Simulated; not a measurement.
**C₄H₁₂S₄Sn: single points with varied inputs**

How do the results and run time of C₄H₁₂S₄Sn respond when the settings are drawn wide?

Method: the settings change from run to run; program: unnamed code, Gaussian basis.

## (1) The geometry

The geometry comes from an earlier relaxation with PBE0-D4 in a triple-zeta def2 set; it is a stationary point, not always the lowest conformer. Sn takes a core potential in def2 sets; no spin-orbit term is included.

SMILES `C[S][Sn]([S]C)([S]C)[S]C`, 21 atoms, charge 0, spin multiplicity 1.

Atoms are counted from 1 here; the program's logs count them from 0.

Bond lengths: C1–S2 1.820 Å, C1–H10 1.090 Å, C1–H11 1.090 Å, C1–H12 1.090 Å, S2–Sn3 2.390 Å, Sn3–S4 2.390 Å, Sn3–S6 2.390 Å, Sn3–S8 2.391 Å, S4–C5 1.820 Å, C5–H13 1.090 Å, C5–H14 1.090 Å, C5–H15 1.090 Å, S6–C7 1.820 Å, C7–H16 1.090 Å, C7–H17 1.090 Å, C7–H18 1.090 Å, S8–C9 1.820 Å, C9–H19 1.090 Å and more. Angles: S2–C1–H10 106.3°, S2–C1–H11 111.2°, S2–C1–H12 111.2°, H10–C1–H11 109.1°, H10–C1–H12 109.1°, H11–C1–H12 109.8°, C1–S2–Sn3 97.7°, S2–Sn3–S4 111.1°, S2–Sn3–S6 111.1°, S2–Sn3–S8 106.3°, S4–Sn3–S6 106.3°, S4–Sn3–S8 111.0°, S6–Sn3–S8 111.1°, Sn3–S4–C5 97.7°, S4–C5–H13 111.2°, S4–C5–H14 111.2°, S4–C5–H15 106.3°, H13–C5–H14 109.8° and more.

As a file:

```xyz
21
charge 0, multiplicity 1
C    -1.4419   -2.2253    1.7871
S     0.2630   -1.5901    1.7689
Sn   -0.0066   -0.0024    0.0023
S    -1.6917    1.6050    0.5419
C    -0.9305    2.2534    2.0620
S    -0.7182   -1.0703   -2.0145
C     0.6960   -2.1995   -2.2032
S     2.1210    1.0484   -0.2870
C     1.6531    2.1748   -1.6371
H    -1.4782   -2.9832    2.5697
H    -1.7015   -2.6843    0.8335
H    -2.1543   -1.4350    2.0224
H     0.0416    2.7006    1.8560
H    -0.8252    1.4720    2.8141
H    -1.6048    3.0227    2.4383
H     0.7679   -2.8852   -1.3594
H     1.6293   -1.6474   -2.3106
H     0.5125   -2.7710   -3.1130
H     1.3250    1.6210   -2.5164
H     0.8700    2.8638   -1.3217
H     2.5492    2.7428   -1.8867
```

## (2) r2SCAN50/def2-mTZVPP

This run has multiplicity 3, atoms shaken by 0.15 Å, density fitting with def2-universal-jkfit, D4 dispersion.

Input file in.yaml:

```yaml
crystal:
  periodic: [false, false, false]
  atoms:
    - {symbol: C, position_ang: [-1.569293, -2.229392, 1.403073]}
    - {symbol: S, position_ang: [0.023682, -1.538231, 1.752749]}
    - {symbol: Sn, position_ang: [-0.038264, 0.022745, 0.117976]}
    - {symbol: S, position_ang: [-1.899735, 1.779516, 0.441964]}
    - {symbol: C, position_ang: [-0.908489, 2.451646, 2.295784]}
    - {symbol: S, position_ang: [-0.495149, -1.258475, -1.826469]}
    - {symbol: C, position_ang: [0.852115, -2.333888, -2.189553]}
    - {symbol: S, position_ang: [2.015987, 1.194528, -0.381026]}
    - {symbol: C, position_ang: [1.340299, 2.451046, -1.599896]}
    - {symbol: H, position_ang: [-1.414997, -2.950461, 2.703346]}
    - {symbol: H, position_ang: [-1.679844, -2.499213, 1.025293]}
    - {symbol: H, position_ang: [-1.944195, -1.506434, 1.917621]}
    - {symbol: H, position_ang: [0.330170, 2.878777, 1.716717]}
    - {symbol: H, position_ang: [-0.618041, 1.530898, 2.881537]}
    - {symbol: H, position_ang: [-1.795848, 2.969002, 2.035871]}
    - {symbol: H, position_ang: [0.774546, -3.040628, -1.183371]}
    - {symbol: H, position_ang: [1.751406, -1.584555, -2.547051]}
    - {symbol: H, position_ang: [0.751346, -2.885749, -2.993943]}
    - {symbol: H, position_ang: [1.100934, 1.578850, -2.679042]}
    - {symbol: H, position_ang: [0.942383, 2.783897, -1.287105]}
    - {symbol: H, position_ang: [2.781351, 2.769005, -1.928914]}
basis:
  gaussian: {orbitals: def2-mTZVPP, fitting: {mean_field: def2-universal-jkfit}}
magnetization: {spin_polarized: true, initial_magnetization: 2}
hamiltonian: {xc: {name: r2SCAN50}, dispersion: d4}
output: {forces: true}
```

The run is started by

```bash
dft run in.yaml --threads 4 --pin off --events-out ev --progress --plain --max-ram 46080MiB --backend cuda --devices 0, --max-vram 37GiB
```

The program printed (excerpt; [...] marks lines left out):

```text
Functional definition: r2SCAN50
  name "r2SCAN50"
  cite "Bursch, Neugebauer, Ehlert & Grimme, J. Chem. Phys. 156, 134105 (2022) doi:10.1063/5.0086040"
  cite "Furness, Kaplan, Ning, Perdew & Sun, J. Phys. Chem. Lett. 11, 8208 (2020) doi:10.1021/acs.jpclett.0c02405"
  cite "Furness, Kaplan, Ning, Perdew & Sun, J. Phys. Chem. Lett. 11, 9248 (2020) doi:10.1021/acs.jpclett.0c03077"
  parent r2scan
[...]
1246 factors; integrals over basis functions are off by at most 4.3e-1 eV
[...]
mean field -53459.93095067 eV, -1964.6162259945 hartree, gradient 1.5e-5 eV, S^2 2.024054; 4 other end points of the search recorded, 0 dependent functions left out
[...]
reference -53459.93096124 eV, -1964.6162263828 hartree; 62, 60 occupied and 218, 220 virtual orbitals, 1246 factors
Total energy: -53460.24849777 eV, -1964.6278956350 hartree
Atom 0 at    -1.569293    -2.229392     1.403073 Å, force    48.005624   102.525416   156.441280 eV/Å
Atom 1 at     0.023682    -1.538231     1.752749 Å, force     2.231063    -0.885506     0.429773 eV/Å
Atom 2 at    -0.038264     0.022745     0.117976 Å, force     0.112330     2.250001    -1.754289 eV/Å
Atom 3 at    -1.899735     1.779516     0.441964 Å, force    -0.014777    -3.209035    -4.036918 eV/Å
Atom 4 at    -0.908489     2.451646     2.295784 Å, force     6.708730     0.705054     0.671850 eV/Å
Atom 5 at    -0.495149    -1.258475    -1.826469 Å, force    -2.470582     0.944850    -1.309563 eV/Å
Atom 6 at     0.852115    -2.333888    -2.189553 Å, force     2.970561     2.859298     5.809790 eV/Å
Atom 7 at     2.015987     1.194528    -0.381026 Å, force    -1.019207     0.305953     0.325351 eV/Å
Atom 8 at     1.340299     2.451046    -1.599896 Å, force    62.881873   -53.410737   -47.841463 eV/Å
Atom 9 at    -1.414997    -2.950461     2.703346 Å, force    -1.171040     1.272335    -4.574750 eV/Å
Atom 10 at    -1.679844    -2.499213     1.025293 Å, force   -44.595660  -107.398554  -151.445981 eV/Å
Atom 11 at    -1.944195    -1.506434     1.917621 Å, force    -4.635094     3.159086     0.956456 eV/Å
Atom 12 at     0.330170     2.878777     1.716717 Å, force    -4.484326    -1.079044     1.843668 eV/Å
Atom 13 at    -0.618041     1.530898     2.881537 Å, force    -1.314248     1.581670    -0.545270 eV/Å
Atom 14 at    -1.795848     2.969002     2.035871 Å, force     0.300887     0.860480     1.996377 eV/Å
Atom 15 at     0.774546    -3.040628    -1.183371 Å, force     1.890142     1.799551    -3.011028 eV/Å
Atom 16 at     1.751406    -1.584555    -2.547051 Å, force    -1.606104    -2.549901     2.073439 eV/Å
Atom 17 at     0.751346    -2.885749    -2.993943 Å, force    -1.508460    -2.762763    -3.855892 eV/Å
Atom 18 at     1.100934     1.578850    -2.679042 Å, force    -0.018431     3.968023     3.801300 eV/Å
Atom 19 at     0.942383     2.783897    -1.287105 Å, force   -56.817233    48.911048    43.130082 eV/Å
Atom 20 at     2.781351     2.769005    -1.928914 Å, force    -5.446047     0.152778     0.895789 eV/Å
Dipole moment:     0.125853    -0.427399    -0.213258 e Å
```

Run time: 4.8 s. Hardware: 1 × H100 (card shared with other runs) with 4 threads of AMD EPYC 7R13, shared host; peak host memory 1.2 GiB.

Largest force 193.106 eV/Å, dipole 2.37 D, ⟨S²⟩ 2.024.

## (3) BHLYP/def2-mTZVPP

Set apart from the defaults: multiplicity 3, density fitting with def2-universal-jkfit, relativity set to none.

Input file in.yaml:

```yaml
crystal:
  periodic: [false, false, false]
  atoms:
    - {symbol: C, position_ang: [-1.441913, -2.225319, 1.787124]}
    - {symbol: S, position_ang: [0.263010, -1.590096, 1.768904]}
    - {symbol: Sn, position_ang: [-0.006632, -0.002427, 0.002343]}
    - {symbol: S, position_ang: [-1.691731, 1.604994, 0.541857]}
    - {symbol: C, position_ang: [-0.930502, 2.253409, 2.061961]}
    - {symbol: S, position_ang: [-0.718211, -1.070330, -2.014451]}
    - {symbol: C, position_ang: [0.696000, -2.199488, -2.203152]}
    - {symbol: S, position_ang: [2.120965, 1.048358, -0.286968]}
    - {symbol: C, position_ang: [1.653055, 2.174778, -1.637096]}
    - {symbol: H, position_ang: [-1.478206, -2.983165, 2.569674]}
    - {symbol: H, position_ang: [-1.701515, -2.684290, 0.833531]}
    - {symbol: H, position_ang: [-2.154300, -1.435019, 2.022404]}
    - {symbol: H, position_ang: [0.041623, 2.700577, 1.855953]}
    - {symbol: H, position_ang: [-0.825204, 1.472023, 2.814117]}
    - {symbol: H, position_ang: [-1.604785, 3.022673, 2.438265]}
    - {symbol: H, position_ang: [0.767937, -2.885200, -1.359351]}
    - {symbol: H, position_ang: [1.629323, -1.647406, -2.310646]}
    - {symbol: H, position_ang: [0.512510, -2.771006, -3.112950]}
    - {symbol: H, position_ang: [1.324973, 1.621007, -2.516353]}
    - {symbol: H, position_ang: [0.870010, 2.863838, -1.321726]}
    - {symbol: H, position_ang: [2.549191, 2.742790, -1.886743]}
basis:
  gaussian: {orbitals: def2-mTZVPP, fitting: {mean_field: def2-universal-jkfit}}
magnetization: {spin_polarized: true, initial_magnetization: 2}
hamiltonian: {xc: {name: BHLYP}, pseudopotentials: {relativity: none}}
output: {forces: true}
```

The command is unchanged.

The program printed (excerpt; [...] marks lines left out):

```text
Functional definition: BHLYP
  name "BHLYP"
  cite "Becke, J. Chem. Phys. 98, 1372 (1993) doi:10.1063/1.464304"
  cite "Becke, Phys. Rev. A 38, 3098 (1988) doi:10.1103/PhysRevA.38.3098"
  cite "Lee, Yang & Parr, Phys. Rev. B 37, 785 (1988) doi:10.1103/PhysRevB.37.785"
[...]
1246 factors; integrals over basis functions are off by at most 4.3e-1 eV
[...]
mean field -53512.54768178 eV, -1966.5498551978 hartree, gradient 1.9e-5 eV, S^2 2.016531; 6 other end points of the search recorded, 0 dependent functions left out
[...]
reference -53512.54793940 eV, -1966.5498646653 hartree; 62, 60 occupied and 218, 220 virtual orbitals, 1246 factors
Total energy: -53512.54793940 eV, -1966.5498646653 hartree
Atom 0 at    -1.441913    -2.225319     1.787124 Å, force    -0.010209    -0.521805     0.548027 eV/Å
[...]
Atom 11 at    -2.154300    -1.435019     2.022404 Å, force     0.270889     0.068363    -0.231990 eV/Å
Atom 12 at     0.041623     2.700577     1.855953 Å, force    -0.233135    -0.118878     0.094057 eV/Å
Atom 13 at    -0.825204     1.472023     2.814117 Å, force    -0.017083     0.263565    -0.085052 eV/Å
Atom 14 at    -1.604785     3.022673     2.438265 Å, force     0.228481    -0.211878    -0.019201 eV/Å
Atom 15 at     0.767937    -2.885200    -1.359351 Å, force     0.049428     0.081538    -0.260733 eV/Å
Atom 16 at     1.629323    -1.647406    -2.310646 Å, force    -0.212969    -0.174394     0.041567 eV/Å
Atom 17 at     0.512510    -2.771006    -3.112950 Å, force     0.116267     0.094068     0.273733 eV/Å
Atom 18 at     1.324973     1.621007    -2.516353 Å, force     0.072117     0.154910     0.219635 eV/Å
Atom 19 at     0.870010     2.863838    -1.321726 Å, force     0.193182    -0.175293    -0.098005 eV/Å
Atom 20 at     2.549191     2.742790    -1.886743 Å, force    -0.279327    -0.102500     0.000109 eV/Å
Dipole moment:    -0.043055    -0.655210     0.671314 e Å
```

Run time: 4.3 s. Hardware: 1 × H100 (card shared with other runs) with 4 threads of AMD EPYC 7R13, shared host; peak host memory 1.2 GiB.

Largest force 4.930 eV/Å, dipole 4.51 D, ⟨S²⟩ 2.017.

## (4) wB97X-V/STO-3G

in.yaml: that of step 3 with these lines changed.

```diff
@@ -25,5 +25,4 @@
 basis:
-  gaussian: {orbitals: def2-mTZVPP, fitting: {mean_field: def2-universal-jkfit}}
-magnetization: {spin_polarized: true, initial_magnetization: 2}
-hamiltonian: {xc: {name: BHLYP}, pseudopotentials: {relativity: none}}
+  gaussian: {orbitals: STO-3G}
+hamiltonian: {xc: {name: wB97X-V}}
 output: {forces: true}
```

The run is started by

```bash
dft run in.yaml --threads 4 --pin off --events-out ev --progress --plain --max-ram 46080MiB --backend cpu
```

The program printed (excerpt; [...] marks lines left out):

```text
Functional definition: wB97X-V
  name "wB97X-V"
  cite "Mardirossian & Head-Gordon, Phys. Chem. Chem. Phys. 16, 9904 (2014) doi:10.1039/C3CP54374A"
  cite "Becke, J. Chem. Phys. 107, 8554 (1997) doi:10.1063/1.475007"
  cite "Vydrov & Van Voorhis, J. Chem. Phys. 133, 244103 (2010) doi:10.1063/1.3521275"
[...]
      + integral(e_c_pw_opposite_spin*poly(b97_u_opposite, cos0, cos1)) + vv10(b, c)
1211 factors; integrals over basis functions are off by at most 2.9e-5 eV
413 factors; integrals over basis functions are off by at most 1.6e-6 eV
[...]
mean field -209469.87458968 eV, -7697.8759073901 hartree, gradient 8.8e-5 eV, S^2 0.000000; 0 other end points of the search recorded, 0 dependent functions left out
[...]
reference -209469.87458786 eV, -7697.8759073232 hartree; 75, 75 occupied and 20, 20 virtual orbitals, 1211 factors
Total energy: -209469.87458786 eV, -7697.8759073232 hartree
[...]
Atom 11 at    -2.154300    -1.435019     2.022404 Å, force    -0.456794     0.153566     0.063916 eV/Å
Atom 12 at     0.041623     2.700577     1.855953 Å, force     0.406926     0.218240     0.151946 eV/Å
Atom 13 at    -0.825204     1.472023     2.814117 Å, force     0.147796    -0.149736     0.438828 eV/Å
Atom 14 at    -1.604785     3.022673     2.438265 Å, force    -0.040829     0.277074     0.318663 eV/Å
Atom 15 at     0.767937    -2.885200    -1.359351 Å, force     0.226392    -0.360797     0.235956 eV/Å
Atom 16 at     1.629323    -1.647406    -2.310646 Å, force     0.483392     0.009202    -0.048849 eV/Å
Atom 17 at     0.512510    -2.771006    -3.112950 Å, force     0.172159    -0.304671    -0.239644 eV/Å
Atom 18 at     1.324973     1.621007    -2.516353 Å, force    -0.174827    -0.010935    -0.453987 eV/Å
Atom 19 at     0.870010     2.863838    -1.321726 Å, force    -0.310779     0.361346    -0.096295 eV/Å
Atom 20 at     2.549191     2.742790    -1.886743 Å, force     0.136973     0.303193    -0.263597 eV/Å
Dipole moment:     0.000110     0.000296    -0.000062 e Å
```

It took 7.5 s on 4 threads of AMD EPYC 7R13, shared host; peak memory 1.2 GiB.

Largest force 1.003 eV/Å, dipole 0.00 D.

## (5) r2SCAN0/def2-TZVP

Set apart from the defaults: atoms shaken by 0.03 Å, finite nuclei, D3(BJ) with three-body dispersion, relativity set to none, the search for lower states set to off.

Input file in.yaml:

```yaml
crystal:
  periodic: [false, false, false]
  atoms:
    - {symbol: C, position_ang: [-1.387414, -2.222290, 1.792892]}
    - {symbol: S, position_ang: [0.237869, -1.616557, 1.792436]}
    - {symbol: Sn, position_ang: [0.013575, -0.004769, 0.004383]}
    - {symbol: S, position_ang: [-1.692761, 1.579210, 0.489399]}
    - {symbol: C, position_ang: [-0.907964, 2.221961, 2.047772]}
    - {symbol: S, position_ang: [-0.714298, -1.035593, -2.058353]}
    - {symbol: C, position_ang: [0.715652, -2.215443, -2.188625]}
    - {symbol: S, position_ang: [2.079210, 1.109602, -0.250646]}
    - {symbol: C, position_ang: [1.633009, 2.172616, -1.688343]}
    - {symbol: H, position_ang: [-1.509986, -3.015999, 2.575995]}
    - {symbol: H, position_ang: [-1.699820, -2.686746, 0.871958]}
    - {symbol: H, position_ang: [-2.155224, -1.437323, 2.009918]}
    - {symbol: H, position_ang: [0.024106, 2.721587, 1.854028]}
    - {symbol: H, position_ang: [-0.822099, 1.517685, 2.836454]}
    - {symbol: H, position_ang: [-1.599274, 3.051120, 2.435108]}
    - {symbol: H, position_ang: [0.771457, -2.855672, -1.382939]}
    - {symbol: H, position_ang: [1.669356, -1.628338, -2.372874]}
    - {symbol: H, position_ang: [0.476108, -2.804701, -3.098812]}
    - {symbol: H, position_ang: [1.319336, 1.626961, -2.522443]}
    - {symbol: H, position_ang: [0.898583, 2.834143, -1.304707]}
    - {symbol: H, position_ang: [2.530850, 2.762550, -1.892583]}
basis:
  gaussian: {orbitals: def2-TZVP, nuclear_model: gaussian}
hamiltonian: {xc: {name: r2SCAN0}, dispersion: d3bjatm, pseudopotentials: {relativity: none}}
scf: {lower_state_search: off}
output: {forces: true}
```

The run is started by

```bash
dft run in.yaml --threads 4 --pin off --events-out ev --progress --plain --max-ram 46080MiB --backend cuda --devices 0, --max-vram 37GiB
```

The program printed (excerpt; [...] marks lines left out):

```text
Functional definition: r2SCAN0
  name "r2SCAN0"
  cite "Bursch, Neugebauer, Ehlert & Grimme, J. Chem. Phys. 156, 134105 (2022) doi:10.1063/5.0086040"
  cite "Furness, Kaplan, Ning, Perdew & Sun, J. Phys. Chem. Lett. 11, 8208 (2020) doi:10.1021/acs.jpclett.0c02405"
  cite "Furness, Kaplan, Ning, Perdew & Sun, J. Phys. Chem. Lett. 11, 9248 (2020) doi:10.1021/acs.jpclett.0c03077"
  parent r2scan
[...]
2793 factors; their error is unknown
[...]
mean field -53517.60783232 eV, -1966.7358123003 hartree, gradient 3.4e-6 eV, S^2 0.000000; 0 other end points of the search recorded, 0 dependent functions left out
[...]
reference -53517.60784618 eV, -1966.7358128095 hartree; 61, 61 occupied and 333, 333 virtual orbitals, 2793 factors
Total energy: -53517.91428253 eV, -1966.7470741376 hartree
Atom 0 at    -1.387414    -2.222290     1.792892 Å, force    -2.762137    -0.575747     1.049062 eV/Å
[...]
Atom 13 at    -0.822099     1.517685     2.836454 Å, force     0.111273    -0.871912     0.354713 eV/Å
Atom 14 at    -1.599274     3.051120     2.435108 Å, force     0.828351    -1.294284    -0.685703 eV/Å
Atom 15 at     0.771457    -2.855672    -1.382939 Å, force     0.200464    -1.148734     1.791382 eV/Å
Atom 16 at     1.669356    -1.628338    -2.372874 Å, force    -1.206585    -0.935530     0.388765 eV/Å
Atom 17 at     0.476108    -2.804701    -3.098812 Å, force     0.334806     0.385385     0.620825 eV/Å
Atom 18 at     1.319336     1.626961    -2.522443 Å, force    -0.446268    -0.774462    -1.132111 eV/Å
Atom 19 at     0.898583     2.834143    -1.304707 Å, force    -0.826928     0.607748    -0.164073 eV/Å
Atom 20 at     2.530850     2.762550    -1.892583 Å, force    -0.192825    -0.285464    -0.115943 eV/Å
Dipole moment:     0.054120     0.019959    -0.015562 e Å
Checks for a lower state left out: stability, starts, cluster_reference, orbital_swaps, neighbouring_geometries, increment
```

Run time: 2.6 s. Hardware: 1 × H100 (card shared with other runs) with 4 threads of AMD EPYC 7R13, shared host; peak host memory 1.2 GiB.

Largest force 3.643 eV/Å, dipole 0.29 D.

## (6) r2SCAN/def2-TZVPD

Options: charge +1, multiplicity 2, restricted open-shell orbitals, density fitting with def2-universal-jkfit, D4 dispersion, the search for lower states set to light.

Input file in.yaml:

```yaml
crystal:
  periodic: [false, false, false]
  atoms:
    - {symbol: C, position_ang: [-1.441913, -2.225319, 1.787124]}
    - {symbol: S, position_ang: [0.263010, -1.590096, 1.768904]}
    - {symbol: Sn, position_ang: [-0.006632, -0.002427, 0.002343]}
    - {symbol: S, position_ang: [-1.691731, 1.604994, 0.541857]}
    - {symbol: C, position_ang: [-0.930502, 2.253409, 2.061961]}
    - {symbol: S, position_ang: [-0.718211, -1.070330, -2.014451]}
    - {symbol: C, position_ang: [0.696000, -2.199488, -2.203152]}
    - {symbol: S, position_ang: [2.120965, 1.048358, -0.286968]}
    - {symbol: C, position_ang: [1.653055, 2.174778, -1.637096]}
    - {symbol: H, position_ang: [-1.478206, -2.983165, 2.569674]}
    - {symbol: H, position_ang: [-1.701515, -2.684290, 0.833531]}
    - {symbol: H, position_ang: [-2.154300, -1.435019, 2.022404]}
    - {symbol: H, position_ang: [0.041623, 2.700577, 1.855953]}
    - {symbol: H, position_ang: [-0.825204, 1.472023, 2.814117]}
    - {symbol: H, position_ang: [-1.604785, 3.022673, 2.438265]}
    - {symbol: H, position_ang: [0.767937, -2.885200, -1.359351]}
    - {symbol: H, position_ang: [1.629323, -1.647406, -2.310646]}
    - {symbol: H, position_ang: [0.512510, -2.771006, -3.112950]}
    - {symbol: H, position_ang: [1.324973, 1.621007, -2.516353]}
    - {symbol: H, position_ang: [0.870010, 2.863838, -1.321726]}
    - {symbol: H, position_ang: [2.549191, 2.742790, -1.886743]}
basis:
  gaussian: {orbitals: def2-TZVPD, fitting: {mean_field: def2-universal-jkfit}}
total_charge: 1
magnetization: {spin_polarized: false, initial_magnetization: 1}
hamiltonian: {xc: {name: r2SCAN}, dispersion: d4}
scf: {lower_state_search: light}
output: {forces: true}
```

The command is unchanged.

The program printed (excerpt; [...] marks lines left out):

```text
Functional definition: r2SCAN
  name "r2SCAN"
  cite "Furness, Kaplan, Ning, Perdew & Sun, J. Phys. Chem. Lett. 11, 8208 (2020) doi:10.1021/acs.jpclett.0c02405"
  cite "Furness, Kaplan, Ning, Perdew & Sun, J. Phys. Chem. Lett. 11, 9248 (2020) doi:10.1021/acs.jpclett.0c03077"
  parent r2scan
[...]
1246 factors; integrals over basis functions are off by at most 4.3e-1 eV
[...]
mean field -53511.72325235 eV, -1966.5195579752 hartree, gradient 6.8e-6 eV, S^2 0.750000; 16 other end points of the search recorded, 0 dependent functions left out
[...]
reference -53511.72329034 eV, -1966.5195593712 hartree; 61, 60 occupied and 435, 436 virtual orbitals, 1246 factors
Total energy: -53511.92873885 eV, -1966.5271094647 hartree
Atom 0 at    -1.441913    -2.225319     1.787124 Å, force     0.112530    -0.107570     0.155401 eV/Å
[...]
Atom 11 at    -2.154300    -1.435019     2.022404 Å, force    -0.039301     0.120248    -0.030862 eV/Å
Atom 12 at     0.041623     2.700577     1.855953 Å, force     0.115778    -0.018709    -0.056405 eV/Å
Atom 13 at    -0.825204     1.472023     2.814117 Å, force     0.044272    -0.120762     0.022564 eV/Å
Atom 14 at    -1.604785     3.022673     2.438265 Å, force    -0.009279    -0.017684    -0.031443 eV/Å
Atom 15 at     0.767937    -2.885200    -1.359351 Å, force     0.003287    -0.008317     0.129684 eV/Å
Atom 16 at     1.629323    -1.647406    -2.310646 Å, force     0.074897     0.093757     0.051315 eV/Å
Atom 17 at     0.512510    -2.771006    -3.112950 Å, force    -0.025530     0.025271     0.010375 eV/Å
Atom 18 at     1.324973     1.621007    -2.516353 Å, force    -0.079785    -0.093576    -0.042981 eV/Å
Atom 19 at     0.870010     2.863838    -1.321726 Å, force    -0.117613     0.009457     0.055763 eV/Å
Atom 20 at     2.549191     2.742790    -1.886743 Å, force     0.002315    -0.025332     0.026989 eV/Å
Dipole moment:     0.000372     0.001466    -0.000084 e Å
```

Run time: 19 s. Hardware: 1 × H100 (card shared with other runs) with 4 threads of AMD EPYC 7R13, shared host; peak host memory 1.3 GiB.

Largest force 0.343 eV/Å.

(Continued in part 2 of 2.)
